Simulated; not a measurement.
# CH₄MoO₃S: single points with varied inputs

How do the results and run time of CH₄MoO₃S respond when the settings are drawn wide?

Program: an electronic-structure code, Gaussian basis. Level of theory: the settings change from run to run. These are calculated values, not measurements.

## Step 1: The relaxed structure

The geometry comes from an earlier relaxation with PBE0-D4 in a triple-zeta def2 set; it is a stationary point, not always the lowest conformer. Mo takes a core potential in def2 sets; no spin-orbit term is included.

SMILES `C[O][Mo](=[O])([OH])=[S]`, 10 atoms, charge 0, spin multiplicity 1.

Atoms are counted from 1 here; the program's logs count them from 0.

Bond lengths: C1–O2 1.408 Å, C1–H7 1.092 Å, C1–H8 1.093 Å, C1–H9 1.093 Å, O2–Mo3 1.837 Å, Mo3–O4 1.672 Å, Mo3–O5 1.870 Å, Mo3–S6 2.116 Å, O5–H10 0.961 Å. Angles: O2–C1–H7 108.6°, O2–C1–H8 109.4°, O2–C1–H9 110.5°, H7–C1–H8 109.2°, H7–C1–H9 109.8°, H8–C1–H9 109.3°, C1–O2–Mo3 137.8°, O2–Mo3–O4 108.8°, O2–Mo3–O5 110.2°, O2–Mo3–S6 107.9°, O4–Mo3–O5 110.5°, O4–Mo3–S6 109.9°, O5–Mo3–S6 109.5°, Mo3–O5–H10 121.8°.

## Step 2: wB97X-V/ANO-RCC-VTZP

in.yaml reads:

```yaml
crystal:
  periodic: [false, false, false]
  atoms:
    - {symbol: C, position_ang: [-0.587565, 0.048658, 1.754365]}
    - {symbol: O, position_ang: [-0.058891, -0.568981, 0.604372]}
    - {symbol: Mo, position_ang: [0.688584, -0.055517, -0.993169]}
    - {symbol: O, position_ang: [1.986089, -1.055610, -1.327081]}
    - {symbol: O, position_ang: [-0.582218, -0.149617, -2.362257]}
    - {symbol: S, position_ang: [1.354557, 1.941969, -0.785850]}
    - {symbol: H, position_ang: [-0.293101, -0.534052, 2.629966]}
    - {symbol: H, position_ang: [-1.678300, 0.069830, 1.686604]}
    - {symbol: H, position_ang: [-0.210688, 1.070876, 1.846895]}
    - {symbol: H, position_ang: [-0.535367, -0.818654, -3.050945]}
basis:
  gaussian: {orbitals: ANO-RCC-VTZP}
hamiltonian: {xc: {name: wB97X-V}}
```

Run with:

```
> dft run in.yaml --threads 4 --pin off --events-out ev --progress --plain --max-ram 11315MiB
```

Standard output:

```text
Functional definition: wB97X-V
  name "wB97X-V"
  cite "Mardirossian & Head-Gordon, Phys. Chem. Chem. Phys. 16, 9904 (2014) doi:10.1039/C3CP54374A"
  cite "Becke, J. Chem. Phys. 107, 8554 (1997) doi:10.1063/1.475007"
  cite "Vydrov & Van Voorhis, J. Chem. Phys. 133, 244103 (2010) doi:10.1063/1.3521275"
  parameter omega = 0.3/bohr
  parameter cx = 0.167
  parameter cx1 = 0.603
  parameter cx2 = 1.194
  parameter css0 = 0.556
  parameter css1 = -0.257
  parameter cos0 = 1.219
  parameter cos1 = -1.850
  parameter b = 6.0
  parameter c = 0.01
  exchange = spin_sum(e_x_unif_sr(omega)*poly(b97_u_x, 1 - cx, cx1, cx2)) + cx*exact_x_sr(omega) + exact_x_lr(omega)
  correlation = spin_sum(e_c_pw_same_spin*poly(b97_u_same, css0, css1))
      + integral(e_c_pw_opposite_spin*poly(b97_u_opposite, cos0, cos1)) + vv10(b, c)
2112 factors; their error is unknown
450 factors; integrals over basis functions are off by at most 5.9e-6 eV
mean field evaluation 1: about -128258.7043 eV, gradient 9.1e1 eV
mean field evaluation 2: about -128194.7593 eV, gradient 2.3e2 eV
mean field evaluation 4: about -128271.7611 eV, gradient 1.5e1 eV
mean field evaluation 8: about -128272.1406 eV, gradient 1.2e-1 eV
mean field evaluation 16: about -128272.3515 eV, gradient 2.6e-3 eV
mean field -128272.35150669 eV, -4713.9219717482 hartree, gradient 4.8e-5 eV, S^2 0.000000; 0 other end points of the search recorded, 0 dependent functions left out
reference -128272.35150275 eV, -4713.9219716033 hartree; 46, 46 occupied and 232, 232 virtual orbitals, 2112 factors
Total energy: -128272.35150275 eV, -4713.9219716033 hartree
Relativity: scalar
```

Run time: 27 s. Hardware: 4 threads of Arm Neoverse V2, shared host; peak memory 1.4 GiB.

## Step 3: PBE0-DH/def2-mTZVP

Set apart from the defaults: high accuracy.

in.yaml, as its differences from that of step 2:

```diff
@@ -14,3 +14,5 @@
 basis:
-  gaussian: {orbitals: ANO-RCC-VTZP}
-hamiltonian: {xc: {name: wB97X-V}}
+  gaussian: {orbitals: def2-mTZVP}
+hamiltonian: {xc: {name: PBE0-DH}}
+accuracy: high
+output: {forces: true}
```

The command is unchanged.

Standard output:

```text
Functional definition: PBE0-DH
  name "PBE0-DH"
  cite "Brémond & Adamo, J. Chem. Phys. 135, 024106 (2011) doi:10.1063/1.3604569"
  cite "Perdew, Burke & Ernzerhof, Phys. Rev. Lett. 77, 3865 (1996) doi:10.1103/PhysRevLett.77.3865"
  parameter a = 1/2
  parameter c = 1/8
  exchange = (1 - a)*pbe_x + a*exact_x
  correlation = (1 - c)*pbe_c + c*(mp2_os + mp2_ss)
3126 factors; integrals over basis functions are off by at most 4.4e-8 eV
mean field evaluation 1: about -19907.0740 eV, gradient 8.8e1 eV
mean field evaluation 2: about -19907.1471 eV, gradient 8.8e1 eV
mean field evaluation 4: about -19917.8545 eV, gradient 3.6e1 eV
mean field evaluation 8: about -19920.1988 eV, gradient 5.4e-1 eV
mean field evaluation 16: about -19920.2084 eV, gradient 1.4e-3 eV
mean field evaluation 32: about -19920.2084 eV, gradient 5.9e-8 eV
mean field -19920.20839035 eV, -732.0541559430 hartree, gradient 5.9e-8 eV, S^2 0.000000; 0 other end points of the search recorded, 0 dependent functions left out
9 core orbitals not correlated: weight in the atoms' cores, before any rotation towards them, 1.000 or more for the frozen orbitals, at most 0.000 for the correlated occupied ones
reference -19920.20839375 eV, -732.0541560682 hartree; 23, 23 occupied and 126, 126 virtual orbitals, 3126 factors
second order -46.83546900 eV of doubles, -0.00000000 eV of singles
the calculation of the forces begins
Total energy: -19926.06282738 eV, -732.2693025357 hartree
Atom 0 at    -0.587565     0.048658     1.754365 Å, force    -0.056369     0.073547     0.091776 eV/Å
Atom 1 at    -0.058891    -0.568981     0.604372 Å, force    -0.163298    -0.207868     0.452934 eV/Å
Atom 2 at     0.688584    -0.055517    -0.993169 Å, force    -0.417814     0.120095    -0.013011 eV/Å
Atom 3 at     1.986089    -1.055610    -1.327081 Å, force     0.672700    -0.477478    -0.136887 eV/Å
Atom 4 at    -0.582218    -0.149617    -2.362257 Å, force    -0.340455     0.050894    -0.339869 eV/Å
Atom 5 at     1.354557     1.941969    -0.785850 Å, force     0.203390     0.518769     0.040079 eV/Å
Atom 6 at    -0.293101    -0.534052     2.629966 Å, force    -0.041958     0.083315    -0.116702 eV/Å
Atom 7 at    -1.678300     0.069830     1.686604 Å, force     0.149957    -0.000457     0.012863 eV/Å
Atom 8 at    -0.210688     1.070876     1.846895 Å, force    -0.047779    -0.129715    -0.006943 eV/Å
Atom 9 at    -0.535367    -0.818654    -3.050945 Å, force     0.041626    -0.031103     0.015760 eV/Å
Dipole moment:    -0.499321    -0.209993     0.181040 e Å
```

Run time: 33 s. Hardware: 4 threads of Arm Neoverse V2, shared host; peak memory 0.88 GiB.

Largest force 0.836 eV/Å, dipole 2.74 D.

## Step 4: wB97X/def2-SVP

in.yaml, as its differences from that of step 3:

```diff
@@ -14,5 +14,3 @@
 basis:
-  gaussian: {orbitals: def2-mTZVP}
-hamiltonian: {xc: {name: PBE0-DH}}
-accuracy: high
-output: {forces: true}
+  gaussian: {orbitals: def2-SVP}
+hamiltonian: {xc: {name: wB97X}}
```

The command is unchanged.

Standard output:

```text
Functional definition: wB97X
  name "wB97X"
  cite "Chai & Head-Gordon, J. Chem. Phys. 128, 084106 (2008) doi:10.1063/1.2834918"
  cite "Becke, J. Chem. Phys. 107, 8554 (1997) doi:10.1063/1.475007"
  parameter omega = 0.3/bohr
  parameter cx = 0.157706
  parameter cx1 = 0.726479
  parameter cx2 = 1.04760
  parameter cx3 = -5.70635
  parameter cx4 = 13.2794
  parameter css1 = -4.33879
  parameter css2 = 18.2308
  parameter css3 = -31.7430
  parameter css4 = 17.2901
  parameter cos1 = 2.37031
  parameter cos2 = -11.3995
  parameter cos3 = 6.58405
  parameter cos4 = -3.78132
  # The coefficients of nought are those of the uniform gas.
  exchange = spin_sum(e_x_unif_sr(omega)*poly(b97_u_x, 1 - cx, cx1, cx2, cx3, cx4)) + cx*exact_x_sr(omega)
      + exact_x_lr(omega)
  correlation = spin_sum(e_c_pw_same_spin*poly(b97_u_same, 1, css1, css2, css3, css4))
      + integral(e_c_pw_opposite_spin*poly(b97_u_opposite, 1, cos1, cos2, cos3, cos4))
1345 factors; their error is unknown
305 factors; integrals over basis functions are off by at most 8.1e-6 eV
mean field evaluation 1: about -19913.3048 eV, gradient 8.4e1 eV
mean field evaluation 2: about -19850.4380 eV, gradient 2.1e2 eV
mean field evaluation 4: about -19926.4623 eV, gradient 1.4e1 eV
mean field evaluation 8: about -19926.7873 eV, gradient 8.4e-2 eV
mean field evaluation 16: about -19926.8350 eV, gradient 9.7e-4 eV
mean field -19926.83496905 eV, -732.2976782186 hartree, gradient 7.6e-5 eV, S^2 0.000000; 0 other end points of the search recorded, 0 dependent functions left out
reference -19926.83491191 eV, -732.2976761190 hartree; 32, 32 occupied and 93, 93 virtual orbitals, 1345 factors
Total energy: -19926.83491191 eV, -732.2976761190 hartree
```

It took 4.2 s on 4 threads of Arm Neoverse V2, shared host.

## Step 5: LC-wPBE/def2-mTZVPP

in.yaml, as its differences from that of step 4:

```diff
@@ -14,3 +14,4 @@
 basis:
-  gaussian: {orbitals: def2-SVP}
-hamiltonian: {xc: {name: wB97X}}
+  gaussian: {orbitals: def2-mTZVPP}
+hamiltonian: {xc: {name: LC-wPBE}}
+output: {forces: true}
```

The command is unchanged.

Standard output:

```text
Functional definition: LC-wPBE
  name "LC-wPBE"
  cite "Vydrov & Scuseria, J. Chem. Phys. 125, 234109 (2006) doi:10.1063/1.2409292"
  cite "Heyd & Scuseria, J. Chem. Phys. 120, 7274 (2004) doi:10.1063/1.1668634"
  cite "Ernzerhof & Perdew, J. Chem. Phys. 109, 3313 (1998) doi:10.1063/1.476928"
  cite "Perdew, Burke & Ernzerhof, Phys. Rev. Lett. 77, 3865 (1996) doi:10.1103/PhysRevLett.77.3865"
  parent pbe
  parameter omega = 0.4/bohr
  exchange = pbe_x_sr(omega) + exact_x_lr(omega)
  correlation = pbe_c
1412 factors; their error is unknown
570 factors; integrals over basis functions are off by at most 1.9e-5 eV
mean field evaluation 1: about -19918.5189 eV, gradient 9.4e1 eV
mean field evaluation 2: about -19847.2732 eV, gradient 2.3e2 eV
mean field evaluation 4: about -19932.9225 eV, gradient 1.8e1 eV
mean field evaluation 8: about -19933.4192 eV, gradient 1.1e-1 eV
mean field evaluation 16: about -19933.3921 eV, gradient 1.9e-3 eV
mean field -19933.39214924 eV, -732.5386501460 hartree, gradient 3.5e-5 eV, S^2 0.000000; 0 other end points of the search recorded, 0 dependent functions left out
the calculation of the forces begins
reference -19933.39214925 eV, -732.5386501464 hartree; 32, 32 occupied and 139, 139 virtual orbitals, 1412 factors
Total energy: -19933.39214925 eV, -732.5386501464 hartree
Atom 0 at    -0.587565     0.048658     1.754365 Å, force    -0.084942     0.078148     0.132662 eV/Å
Atom 1 at    -0.058891    -0.568981     0.604372 Å, force    -0.082066    -0.223232     0.201102 eV/Å
Atom 2 at     0.688584    -0.055517    -0.993169 Å, force     0.378805     0.464689     0.015617 eV/Å
Atom 3 at     1.986089    -1.055610    -1.327081 Å, force     0.052885    -0.078160    -0.003356 eV/Å
Atom 4 at    -0.582218    -0.149617    -2.362257 Å, force    -0.246261    -0.015610    -0.237552 eV/Å
Atom 5 at     1.354557     1.941969    -0.785850 Å, force    -0.040557    -0.170414    -0.029192 eV/Å
Atom 6 at    -0.293101    -0.534052     2.629966 Å, force    -0.006049     0.016621    -0.021641 eV/Å
Atom 7 at    -1.678300     0.069830     1.686604 Å, force     0.036954    -0.004059    -0.000157 eV/Å
Atom 8 at    -0.210688     1.070876     1.846895 Å, force     0.001230    -0.029154    -0.008197 eV/Å
Atom 9 at    -0.535367    -0.818654    -3.050945 Å, force    -0.009999    -0.038829    -0.049288 eV/Å
Dipole moment:    -0.529163    -0.239959     0.184141 e Å
```

It took 2.9 s on 4 threads of Arm Neoverse V2, shared host.

Largest force 0.600 eV/Å, dipole 2.93 D.

## Step 6: HSE06/x2c-TZVPPall

Options: D3(BJ) with three-body dispersion, relativity set to none, high accuracy.

in.yaml, as its differences from that of step 5:

```diff
@@ -14,4 +14,5 @@
 basis:
-  gaussian: {orbitals: def2-mTZVPP}
-hamiltonian: {xc: {name: LC-wPBE}}
+  gaussian: {orbitals: x2c-TZVPPall}
+hamiltonian: {xc: {name: HSE06}, dispersion: d3bjatm, pseudopotentials: {relativity: none}}
+accuracy: high
 output: {forces: true}
```

The command is unchanged.

Standard output:

```text
Functional definition: HSE06
  name "HSE06"
  cite "Heyd, Scuseria & Ernzerhof, J. Chem. Phys. 118, 8207 (2003) doi:10.1063/1.1564060"
  cite "Krukau, Vydrov, Izmaylov & Scuseria, J. Chem. Phys. 125, 224106 (2006) doi:10.1063/1.2404663"
  cite "Heyd & Scuseria, J. Chem. Phys. 120, 7274 (2004) doi:10.1063/1.1668634"
  cite "Ernzerhof & Perdew, J. Chem. Phys. 109, 3313 (1998) doi:10.1063/1.476928"
  cite "Perdew, Burke & Ernzerhof, Phys. Rev. Lett. 77, 3865 (1996) doi:10.1103/PhysRevLett.77.3865"
  parent pbe
  parameter a = 0.25
  parameter omega = 0.11/bohr
  # The whole range is PBE's own exchange, as in plane waves. The composition of these papers is wPBEh.
  exchange = pbe_x - a*pbe_x_sr(omega) + a*exact_x_sr(omega)
  correlation = pbe_c
5185 factors; integrals over basis functions are off by at most 2.2e-8 eV
135 factors; integrals over basis functions are off by at most 1.6e-9 eV
mean field evaluation 1: about -125103.5703 eV, gradient 9.5e1 eV
mean field evaluation 2: about -124946.5387 eV, gradient 3.0e2 eV
mean field evaluation 4: about -125111.9659 eV, gradient 5.7e1 eV
mean field evaluation 8: about -125118.7008 eV, gradient 1.7e0 eV
mean field evaluation 16: about -125118.9374 eV, gradient 1.0e-2 eV
mean field -125118.93741261 eV, -4598.0361412517 hartree, gradient 3.7e-8 eV, S^2 0.000000; 0 other end points of the search recorded, 0 dependent functions left out
the calculation of the forces begins
reference -125118.93741885 eV, -4598.0361414810 hartree; 46, 46 occupied and 255, 255 virtual orbitals, 5185 factors
WARN: the results are in doubt because the basis set is contracted for relativity, which is off
Total energy: -125119.14874198 eV, -4598.0439074625 hartree
Atom 0 at    -0.587565     0.048658     1.754365 Å, force     0.089213    -0.073715    -0.179672 eV/Å
Atom 1 at    -0.058891    -0.568981     0.604372 Å, force     0.579702     0.531273    -1.107685 eV/Å
Atom 2 at     0.688584    -0.055517    -0.993169 Å, force     6.560095    -5.836757    -1.283820 eV/Å
Atom 3 at     1.986089    -1.055610    -1.327081 Å, force    -7.502228     5.761506     1.864748 eV/Å
Atom 4 at    -0.582218    -0.149617    -2.362257 Å, force     0.577172    -0.005732     0.610764 eV/Å
Atom 5 at     1.354557     1.941969    -0.785850 Å, force    -0.274200    -0.548807     0.068994 eV/Å
Atom 6 at    -0.293101    -0.534052     2.629966 Å, force    -0.005618     0.016318    -0.013723 eV/Å
Atom 7 at    -1.678300     0.069830     1.686604 Å, force     0.065520     0.062895    -0.052904 eV/Å
Atom 8 at    -0.210688     1.070876     1.846895 Å, force    -0.080000     0.015704     0.018737 eV/Å
Atom 9 at    -0.535367    -0.818654    -3.050945 Å, force    -0.009656     0.077314     0.074561 eV/Å
Dipole moment:    -0.507203    -0.209477     0.180256 e Å
In doubt: the basis set is contracted for relativity, which is off
```

Wall time 42 s (4 threads of Arm Neoverse V2, shared host); peak memory 3.1 GiB.

Largest force 9.641 eV/Å, dipole 2.77 D. The log holds a warning on this run.

## Step 7: r2SCAN/cc-pVTZ-DK

Options: unrestricted orbitals, rVV10 dispersion, the search for lower states set to light.

in.yaml, as its differences from that of step 6:

```diff
@@ -14,5 +14,6 @@
 basis:
-  gaussian: {orbitals: x2c-TZVPPall}
-hamiltonian: {xc: {name: HSE06}, dispersion: d3bjatm, pseudopotentials: {relativity: none}}
-accuracy: high
+  gaussian: {orbitals: cc-pVTZ-DK}
+magnetization: {spin_polarized: true, initial_magnetization: 0}
+hamiltonian: {xc: {name: r2SCAN}, dispersion: rvv10}
+scf: {lower_state_search: light}
 output: {forces: true}
```

Same command.

Standard output:

```text
Functional definition: r2SCAN+rVV10
  name "r2SCAN+rVV10"
  cite "Furness, Kaplan, Ning, Perdew & Sun, J. Phys. Chem. Lett. 11, 8208 (2020) doi:10.1021/acs.jpclett.0c02405"
  cite "Furness, Kaplan, Ning, Perdew & Sun, J. Phys. Chem. Lett. 11, 9248 (2020) doi:10.1021/acs.jpclett.0c03077"
  cite "Vydrov & Van Voorhis, J. Chem. Phys. 133, 244103 (2010) doi:10.1063/1.3521275"
  cite "Sabatini, Gorni & de Gironcoli, Phys. Rev. B 87, 041108(R) (2013) doi:10.1103/PhysRevB.87.041108"
  cite "Ning et al., Phys. Rev. B 106, 075422 (2022) doi:10.1103/PhysRevB.106.075422"
  parent "r2scan"
  parameter k0 = 0.174
  parameter k1 = 0.065
  parameter a1 = 4.9479
  exchange = r2scan_x(k0 = k0, k1 = k1, a1 = a1)
  correlation = r2scan_c + rvv10(11.95, 0.0093)
1776 factors; their error is unknown
mean field evaluation 1: about -128259.6717 eV, gradient 7.1e1 eV
mean field evaluation 2: about -128042.2592 eV, gradient 2.4e2 eV
mean field evaluation 4: about -128262.5421 eV, gradient 5.8e1 eV
mean field evaluation 8: about -128276.3691 eV, gradient 3.1e0 eV
mean field evaluation 16: about -128276.3452 eV, gradient 2.2e-2 eV
mean field -128276.34515873 eV, -4714.0687357537 hartree, gradient 8.9e-5 eV, S^2 0.000000; 0 other end points of the search recorded, 0 dependent functions left out
the calculation of the forces begins
reference -128276.34518886 eV, -4714.0687368611 hartree; 46, 46 occupied and 241, 241 virtual orbitals, 1776 factors
Total energy: -128276.34518886 eV, -4714.0687368611 hartree
Relativity: scalar
Atom 0 at    -0.587565     0.048658     1.754365 Å, force    -0.137079     0.144188     0.280200 eV/Å
Atom 1 at    -0.058891    -0.568981     0.604372 Å, force    -0.036164    -0.255070     0.107833 eV/Å
Atom 2 at     0.688584    -0.055517    -0.993169 Å, force    -0.382656     0.139300    -0.024275 eV/Å
Atom 3 at     1.986089    -1.055610    -1.327081 Å, force     0.639867    -0.516116    -0.158963 eV/Å
Atom 4 at    -0.582218    -0.149617    -2.362257 Å, force    -0.281359     0.077927    -0.187739 eV/Å
Atom 5 at     1.354557     1.941969    -0.785850 Å, force     0.157615     0.504737     0.065594 eV/Å
Atom 6 at    -0.293101    -0.534052     2.629966 Å, force    -0.004697     0.004013    -0.011584 eV/Å
Atom 7 at    -1.678300     0.069830     1.686604 Å, force     0.012152    -0.001559     0.000526 eV/Å
Atom 8 at    -0.210688     1.070876     1.846895 Å, force     0.002724    -0.009752    -0.010426 eV/Å
Atom 9 at    -0.535367    -0.818654    -3.050945 Å, force     0.029597    -0.087668    -0.061166 eV/Å
Dipole moment:    -0.555787    -0.258030     0.180890 e Å
```

It took 26 s on 4 threads of Arm Neoverse V2, shared host; peak memory 0.75 GiB.

Largest force 0.837 eV/Å, dipole 3.07 D, ⟨S²⟩ 0.000.

## Step 8: PBE0-DH/cc-pVTZ-DK

Options: charge -1, multiplicity 2, atoms shaken by 0.03 Å, a grid of angular degree 23, high accuracy, the search for lower states set to light.

in.yaml reads:

```yaml
crystal:
  periodic: [false, false, false]
  atoms:
    - {symbol: C, position_ang: [-0.583679, 0.036424, 1.753811]}
    - {symbol: O, position_ang: [-0.097333, -0.590105, 0.580034]}
    - {symbol: Mo, position_ang: [0.692708, -0.040470, -0.951250]}
    - {symbol: O, position_ang: [2.013055, -1.061283, -1.267713]}
    - {symbol: O, position_ang: [-0.605397, -0.139179, -2.345556]}
    - {symbol: S, position_ang: [1.318410, 1.968999, -0.791942]}
    - {symbol: H, position_ang: [-0.287391, -0.571293, 2.691191]}
    - {symbol: H, position_ang: [-1.644831, 0.088118, 1.658571]}
    - {symbol: H, position_ang: [-0.188877, 1.098405, 1.810278]}
    - {symbol: H, position_ang: [-0.598883, -0.834329, -3.085757]}
basis:
  gaussian: {orbitals: cc-pVTZ-DK, final_grid: {core_spheres: 8, valence_spheres: 7, degree: 23}}
total_charge: -1
magnetization: {spin_polarized: true, initial_magnetization: 1}
hamiltonian: {xc: {name: PBE0-DH}}
accuracy: high
scf: {lower_state_search: light}
output: {forces: true}
```

Same command.

Standard output:

```text
Functional definition: PBE0-DH
  name "PBE0-DH"
  cite "Brémond & Adamo, J. Chem. Phys. 135, 024106 (2011) doi:10.1063/1.3604569"
  cite "Perdew, Burke & Ernzerhof, Phys. Rev. Lett. 77, 3865 (1996) doi:10.1103/PhysRevLett.77.3865"
  parameter a = 1/2
  parameter c = 1/8
  exchange = (1 - a)*pbe_x + a*exact_x
  correlation = (1 - c)*pbe_c + c*(mp2_os + mp2_ss)
5091 factors; integrals over basis functions are off by at most 8.2e-9 eV
mean field evaluation 1: about -128244.9009 eV, gradient 4.5e1 eV
mean field evaluation 2: about -128245.0460 eV, gradient 4.5e1 eV
mean field evaluation 4: about -128251.6433 eV, gradient 1.5e1 eV
mean field evaluation 8: about -128252.4131 eV, gradient 7.6e-1 eV
mean field evaluation 16: about -128252.4230 eV, gradient 4.0e-2 eV
mean field evaluation 32: about -128252.2190 eV, gradient 4.8e0 eV
mean field -128252.42442633 eV, -4713.1896650519 hartree, gradient 7.6e-8 eV, S^2 0.758974; 4 other end points of the search recorded, 0 dependent functions left out
23 core orbitals not correlated: weight in the atoms' cores, before any rotation towards them, 1.000 or more for the frozen orbitals, at most 0.000 for the correlated occupied ones
reference -128252.42442984 eV, -4713.1896651810 hartree; 24, 23 occupied and 240, 241 virtual orbitals, 5091 factors
second order -56.31705537 eV of doubles, -0.00000000 eV of singles
the calculation of the forces begins
Total energy: -128259.46406176 eV, -4713.4483668825 hartree
Relativity: scalar
Atom 0 at    -0.583679     0.036424     1.753811 Å, force     1.858135     0.207430     0.244576 eV/Å
Atom 1 at    -0.097333    -0.590105     0.580034 Å, force    -1.476528    -0.753383     3.204992 eV/Å
Atom 2 at     0.692708    -0.040470    -0.951250 Å, force     0.239175    -1.899483    -2.973054 eV/Å
Atom 3 at     2.013055    -1.061283    -1.267713 Å, force     0.986328    -0.271117     0.288245 eV/Å
Atom 4 at    -0.605397    -0.139179    -2.345556 Å, force    -1.084706    -1.410883    -2.377932 eV/Å
Atom 5 at     1.318410     1.968999    -0.791942 Å, force     0.848117     2.589727     0.324929 eV/Å
Atom 6 at    -0.287391    -0.571293     2.691191 Å, force    -0.451632     0.992237    -1.441007 eV/Å
Atom 7 at    -1.644831     0.088118     1.658571 Å, force    -0.902909    -0.016089     0.285394 eV/Å
Atom 8 at    -0.188877     1.098405     1.810278 Å, force    -0.336704    -1.267517     0.169999 eV/Å
Atom 9 at    -0.598883    -0.834329    -3.085757 Å, force     0.320724     1.829077     2.273857 eV/Å
Dipole moment:    -0.733383    -0.594284     0.255744 e Å
```

Wall time 3.9 min (4 threads of Arm Neoverse V2, shared host); peak memory 4 GiB.

Largest force 3.608 eV/Å, ⟨S²⟩ 0.759.

(Part 1 of 2 ends here.)
